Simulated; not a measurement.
## BiTe: the effect of target pressure

Crystal: BiTe.

```
CELL_PARAMETERS angstrom
0.00000 3.23500 3.23500
3.23500 0.00000 3.23500
3.23500 3.23500 0.00000
ATOMIC_POSITIONS crystal
Bi 0.00000 0.00000 0.00000
Te 0.50000 0.50000 0.50000
```

Alike in all runs:

```yaml
Program: an electronic-structure code
Task: relaxation of cell and atoms
Functional: r2SCAN
Potentials_or_basis: built-in PAW
Cutoff: "500 eV (not typed: the program's choice for these potentials)"
k_mesh: 7 × 7 × 7
Occupations: fermi-dirac, width 0.05 eV
Spin: no spin polarisation
```

Each run relaxes the cell or the atoms first.

```tsv
target pressure	relaxed volume (Å³/atom)
0 GPa	33.93
2 GPa	?
5 GPa	31.27
10 GPa	29.39
20 GPa	26.84
30 GPa	25.11
```

Problem. What does the run with target pressure 2 GPa give?

Solution. Relaxed volume 32.72 Å³/atom.

Worked out: In Murnaghan's law V^(-B') rises as a straight line in P. The other rows fit best with B' = 4.0, V0 = 33.94 Å³/atom and B0 = 51 GPa, which gives 32.74 Å³/atom at 2 GPa, against the run's 32.72.

Caveats: the plane-wave basis is chosen anew once the cell has moved, so the energies of steps on either side of that aren't comparable; the PAW data sets come from PBE, with cores solved anew for the run's functional, which leaves a small shift of forces and pressure; the volume moved by over 15 % (some runs).

Run times: 6 timed runs behind this (r2SCAN cell relaxation; inputs of 2 atoms) took 3.6 to 5.5 s of wall time each (median 4.8 s), on 2 threads of AMD EPYC 9R45 (Zen 5). Launch command: `dft run input.yaml --threads 2 --pin off --max-ram 5632MiB --backend cpu --events-out ev --progress --plain --runs-dir out`. The hosts were shared with other jobs. The program was a development build.
